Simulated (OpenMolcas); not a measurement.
# Ni⁴⁺ among point charges: CASSCF and CASPT2 levels and susceptibility, part 2 of 2

Aim: the splitting of the states of Ni⁴⁺ in the field of 6 point charges, its lowest levels with spin-orbit coupling and its magnetic susceptibility.

OpenMolcas 26.06; ANO-RCC-VDZP, DKH2, active space 6 electrons in 5 orbitals (3d), orbitals: per spin and parity. Surroundings: 6 point charges of -1.43 e arranged as a trigonal antiprism (D3d), 1.99 Å from the ion, with a polar angle of 50.9° against the regular 54.74°. Earlier steps stand in the parts before.

## (7) CASPT2: IPEA 0.25, imaginary shift 0.1 (closed shells correlated: 3s 3p)

Input file a.inp:

```
>>> COPY JOB001 $Project.JobIph
&CASPT2
Multistate=5 1 2 3 4 5
NoMult
Frozen=2 3
IPEA=0.25
Imaginary=0.1
MaxIter=60
WThr=0.0 0.3 0.05
PrWF=0.5
NoMix
>>> COPY JOB002 $Project.JobIph
&CASPT2
Multistate=45 1 2 3 4 5 6 7 8 9 10 11 12 13 14 15 16 17 18 19 20 21 22
23 24 25 26 27 28 29 30 31 32 33 34 35 36 37 38 39 40 41 42 43 44 45
NoMult
Frozen=2 3
IPEA=0.25
Imaginary=0.1
MaxIter=60
WThr=0.0 0.3 0.05
PrWF=0.5
NoMix
>>> COPY JOB003 $Project.JobIph
&CASPT2
Multistate=50 1 2 3 4 5 6 7 8 9 10 11 12 13 14 15 16 17 18 19 20 21 22
23 24 25 26 27 28 29 30 31 32 33 34 35 36 37 38 39 40 41 42 43 44 45 46
47 48 49 50
NoMult
Frozen=2 3
IPEA=0.25
Imaginary=0.1
MaxIter=60
WThr=0.0 0.3 0.05
PrWF=0.5
NoMix
```

Log:

```text
Orbital specifications:
      -----------------------

      Symmetry species                           1   2
                                                ag  au
      Frozen orbitals                            2   3
      Inactive orbitals                          1   3
      Active orbitals                            5   0
      Secondary orbitals                         7  13
      Deleted orbitals                           0   0
      Number of basis functions                 15  19
Type of calculation                        SS-CASPT2
      Fock operator                              state-specific
      IPEA shift                                 0.25
      Real shift                                 0.00
      Imaginary shift                            0.10
      The input orbitals will be transformed to quasi-canonical
Reference energy:       -1524.1346476693
      E2 (Non-variational):      -0.2953474540
      Shift correction:          -0.0000519919
      E2 (Variational):          -0.2953994459
      Total energy:           -1524.4300471151
      Residual norm:              0.0000004603
      Reference weight:           0.96493
      Contributions to the CASPT2 correlation energy
      Active & Virtual Only:         -0.0846867840
      One Inactive Excited:          -0.1472155461
      Two Inactive Excited:          -0.0634451238
Reference energy:       -1524.1346476611
      E2 (Non-variational):      -0.2954452993
      Shift correction:          -0.0000521231
      E2 (Variational):          -0.2954974224
      Total energy:           -1524.4301450835
      Residual norm:              0.0000004639
      Reference weight:           0.96490
      Contributions to the CASPT2 correlation energy
      Active & Virtual Only:         -0.0847341209
      One Inactive Excited:          -0.1472385456
      Two Inactive Excited:          -0.0634726329
::    CASPT2 Root  1     Total energy:  -1524.43004712
::    CASPT2 Root  2     Total energy:  -1524.43014508
::    CASPT2 Root  3     Total energy:  -1524.42240213
::    CASPT2 Root  4     Total energy:  -1524.41728220
::    CASPT2 Root  5     Total energy:  -1524.41720967
Orbital specifications:
      -----------------------

      Symmetry species                           1   2
                                                ag  au
      Frozen orbitals                            2   3
      Inactive orbitals                          1   3
      Active orbitals                            5   0
      Secondary orbitals                         7  13
      Deleted orbitals                           0   0
      Number of basis functions                 15  19
Type of calculation                        SS-CASPT2
      Fock operator                              state-specific
      IPEA shift                                 0.25
      Real shift                                 0.00
      Imaginary shift                            0.10
      The input orbitals will be transformed to quasi-canonical
Reference energy:       -1524.0014913088
      E2 (Non-variational):      -0.2984949154
      Shift correction:          -0.0000512350
      E2 (Variational):          -0.2985461504
      Total energy:           -1524.3000374591
      Residual norm:              0.0000001210
      Reference weight:           0.96474
      Contributions to the CASPT2 correlation energy
      Active & Virtual Only:         -0.0836397258
      One Inactive Excited:          -0.1574036348
      Two Inactive Excited:          -0.0574515547
Reference energy:       -1524.0012510844
      E2 (Non-variational):      -0.2985324591
      Shift correction:          -0.0000511822
      E2 (Variational):          -0.2985836413
      Total energy:           -1524.2998347257
      Residual norm:              0.0000001435
      Reference weight:           0.96477
      Contributions to the CASPT2 correlation energy
      Active & Virtual Only:         -0.0837343900
      One Inactive Excited:          -0.1566713700
      Two Inactive Excited:          -0.0581266991
::    CASPT2 Root  1     Total energy:  -1524.30003746
::    CASPT2 Root  2     Total energy:  -1524.29983473
::    CASPT2 Root  3     Total energy:  -1524.29984946
::    CASPT2 Root  4     Total energy:  -1524.29745049
::    CASPT2 Root  5     Total energy:  -1524.29725547
::    CASPT2 Root  6     Total energy:  -1524.29732912
::    CASPT2 Root  7     Total energy:  -1524.29597677
::    CASPT2 Root  8     Total energy:  -1524.29373408
::    CASPT2 Root  9     Total energy:  -1524.29372787
::    CASPT2 Root 10     Total energy:  -1524.29190506
::    CASPT2 Root 11     Total energy:  -1524.29183847
::    CASPT2 Root 12     Total energy:  -1524.29897336
::    CASPT2 Root 13     Total energy:  -1524.29880318
::    CASPT2 Root 14     Total energy:  -1524.29983564
::    CASPT2 Root 15     Total energy:  -1524.28704429
::    CASPT2 Root 16     Total energy:  -1524.28585427
::    CASPT2 Root 17     Total energy:  -1524.28591486
::    CASPT2 Root 18     Total energy:  -1524.28471712
::    CASPT2 Root 19     Total energy:  -1524.28528355
::    CASPT2 Root 20     Total energy:  -1524.28532891
::    CASPT2 Root 21     Total energy:  -1524.28326752
::    CASPT2 Root 22     Total energy:  -1524.27003690
::    CASPT2 Root 23     Total energy:  -1524.27008802
::    CASPT2 Root 24     Total energy:  -1524.26933240
::    CASPT2 Root 25     Total energy:  -1524.26447429
::    CASPT2 Root 26     Total energy:  -1524.26456686
::    CASPT2 Root 27     Total energy:  -1524.26151345
::    CASPT2 Root 28     Total energy:  -1524.26153847
::    CASPT2 Root 29     Total energy:  -1524.26140145
::    CASPT2 Root 30     Total energy:  -1524.26072399
Orbital specifications:
      -----------------------

      Symmetry species                           1   2
                                                ag  au
      Frozen orbitals                            2   3
      Inactive orbitals                          1   3
      Active orbitals                            5   0
      Secondary orbitals                         7  13
      Deleted orbitals                           0   0
      Number of basis functions                 15  19
Type of calculation                        SS-CASPT2
      Fock operator                              state-specific
      IPEA shift                                 0.25
      Real shift                                 0.00
      Imaginary shift                            0.10
      The input orbitals will be transformed to quasi-canonical
Reference energy:       -1523.9401623687
      E2 (Non-variational):      -0.2953712694
      Shift correction:          -0.0000484476
      E2 (Variational):          -0.2954197169
      Total energy:           -1524.2355820856
      Residual norm:              0.0000000801
      Reference weight:           0.96584
      Contributions to the CASPT2 correlation energy
      Active & Virtual Only:         -0.0823199781
      One Inactive Excited:          -0.1563976495
      Two Inactive Excited:          -0.0566536419
Reference energy:       -1523.9378805782
      E2 (Non-variational):      -0.2981208671
      Shift correction:          -0.0000505981
      E2 (Variational):          -0.2981714652
      Total energy:           -1524.2360520434
      Residual norm:              0.0000001118
      Reference weight:           0.96502
      Contributions to the CASPT2 correlation energy
      Active & Virtual Only:         -0.0826886144
      One Inactive Excited:          -0.1602431414
      Two Inactive Excited:          -0.0551891113
::    CASPT2 Root  1     Total energy:  -1524.23558209
::    CASPT2 Root  2     Total energy:  -1524.23605204
::    CASPT2 Root  3     Total energy:  -1524.23607293
::    CASPT2 Root  4     Total energy:  -1524.23409261
::    CASPT2 Root  5     Total energy:  -1524.23304582
::    CASPT2 Root  6     Total energy:  -1524.23301283
::    CASPT2 Root  7     Total energy:  -1524.23215061
::    CASPT2 Root  8     Total energy:  -1524.22939215
::    CASPT2 Root  9     Total energy:  -1524.22939389
::    CASPT2 Root 10     Total energy:  -1524.22658077
::    CASPT2 Root 11     Total energy:  -1524.22642449
::    CASPT2 Root 12     Total energy:  -1524.22502156
::    CASPT2 Root 13     Total energy:  -1524.22507087
::    CASPT2 Root 14     Total energy:  -1524.22922506
::    CASPT2 Root 15     Total energy:  -1524.22657032
::    CASPT2 Root 16     Total energy:  -1524.22617163
::    CASPT2 Root 17     Total energy:  -1524.22632569
::    CASPT2 Root 18     Total energy:  -1524.22489494
::    CASPT2 Root 19     Total energy:  -1524.22463785
::    CASPT2 Root 20     Total energy:  -1524.21819660
::    CASPT2 Root 21     Total energy:  -1524.21836249
::    CASPT2 Root 22     Total energy:  -1524.21843730
::    CASPT2 Root 23     Total energy:  -1524.20337056
::    CASPT2 Root 24     Total energy:  -1524.20027547
::    CASPT2 Root 25     Total energy:  -1524.19798118
::    CASPT2 Root 26     Total energy:  -1524.19804915
::    CASPT2 Root 27     Total energy:  -1524.19063559
::    CASPT2 Root 28     Total energy:  -1524.19055867
::    CASPT2 Root 29     Total energy:  -1524.15430581
::    CASPT2 Root 30     Total energy:  -1524.15175105
```

This run took 4.8 s in all on 1 thread, shared host.

SS-CASPT2: lowest energy less the reference's lowest, -0.2954 hartree; reference weights 0.956 to 0.966.

States without spin-orbit coupling:

```csv
state,degeneracy,E (cm-1),free-ion L (%)
5E,2,0,D (100)
5A1,1,1689,D (100)
5E,2,2820,D (100)
3A2,1,28545,H (96)
3E,2,28587,H (93)
3A2,1,28589,P (81)
3E,2,28797,P (71)
3A1,1,29112,H (97)
3E,2,29147,H (97)
3A2,1,29436,H (90)
3E,2,29929,H (95)
3E,2,30337,H (94)
3A1,1,31396,F (96)
3E,2,31651,F (90)
3E,2,31778,F (70)
3A2,1,31907,F (79)
3A2,1,32225,F (97)
3E,2,35123,G (94)
3A1,1,35284,G (98)
3E,2,36340,G (98)
3E,2,36997,G (92)
3A2,1,37024,G (95)
3A1,1,37173,G (99)
1E,2,42585,I (92)
```

With spin-orbit coupling:

| E (cm-1) | Degeneracy | Label | 2S+1 | g |
| --- | --- | --- | --- | --- |
| 0 | 2 | E | 5 | 0.00 0.00 11.68 |
| 320 | 1 | A1 | 5 |  |
| 350 | 1 | A2 | 5 |  |
| 660 | 2 | E | 5 | 0.00 0.00 3.44 |
| 1000 | 2 | E | 5 | 0.00 0.00 0.78 |
| 1330 | 1 | A1 | 5 |  |
| 1380 | 1 | A2 | 5 |  |
| 2100 | 1 | A1 | 5 |  |
| 2150 | 2 | E | 5 | 0.00 0.00 3.43 |
| 2340 | 2 | E | 5 | 0.00 0.00 7.17 |
| 3430 | 1 | A2 | 5 |  |
| 3440 | 1 | A1 | 5 |  |
| 3760 | 2 | E | 5 | 0.00 0.00 5.39 |
| 3850 | 2 | E | 5 | 0.00 0.00 2.80 |
| 3880 | 1 | A2 | 5 |  |
| 4200 | 2 | E | 5 | 0.00 0.00 4.87 |
| 4260 | 1 | A1 | 5 |  |
| 28350 | 1 | A1 | 3 |  |
| 28390 | 2 | E | 3 | 0.00 0.00 3.06 |
| 28530 | 2 | E | 3 | 0.00 0.00 5.67 |
| 29040 | 2 | E | 3 | 0.00 0.00 2.96 |
| 29090 | 2 | E | 3 | 0.00 0.00 5.18 |
| 29100 | 1 | A1 | 3 |  |
| 29380 | 2 | E | 3 | 0.00 0.00 5.40 |

Powder χT (cm³ K/mol): 4.27 at 2 K, 4.29 at 5 K, 4.31 at 10 K, 4.36 at 20 K, 4.51 at 50 K, 4.74 at 100 K, 4.89 at 150 K, 4.97 at 200 K, 5.01 at 250 K, 5.02 at 300 K.

## (8) The methods side by side

A. CASSCF
B. SS-CASPT2, IPEA 0.25, imaginary shift 0.1 (closed shells correlated: 3s 3p)

```csv
method,ground state,first state of that spin (cm-1),first gap with spin-orbit (cm-1),χT at 300 K
A,5E,5A1 1519,308.8,5.05
B,5E,5A1 1689,316.8,5.02
```

## (9) Results

The summary covers parts 1 to 2.

```
                                            quantity                                                                        value
                                              method  SS-CASPT2, IPEA 0.25, imaginary shift 0.1 (closed shells correlated: 3s 3p)
                              spin-free ground state                                               5E, 2-fold in its orbital part
first state of the same spin within the active space                                                             5A1 at 1690 cm⁻¹
                                        lowest level                                              2-fold E, g = 0.00, 0.00, 11.68
                                          next level                                                                   316.8 cm⁻¹
                                         χT at 300 K                                                               5.02 cm³ K/mol
                           effective moment at 300 K                                                                      6.34 μB
```

Cost by method:

```csv
method,time of its own steps,time with the reference
A. CASSCF,19 s,19 s
"B. SS-CASPT2, IPEA 0.25, imaginary shift 0.1, +3s 3p",4.8 s,24 s
```

Times are of one thread on a shared host.

In words: The spin-free ground state (5E) comes to 100 % from free-ion D terms and keeps the highest spin of the shell. χT at 300 K is 5.02, against 3.01 cm³ K/mol for the spin alone, so orbital moment adds to it. An active space of the d shell alone favours high spin; real ions in strong fields can be low spin. CASPT2 does not keep the components of a term degenerate, and the means are used. The field of point charges can differ much from that of real complexes. With metal d orbitals alone active, the gaps between spin states are rough; where two lie within a few thousand cm-1, their order is open. This is an electrostatic model: the charges have no orbitals.
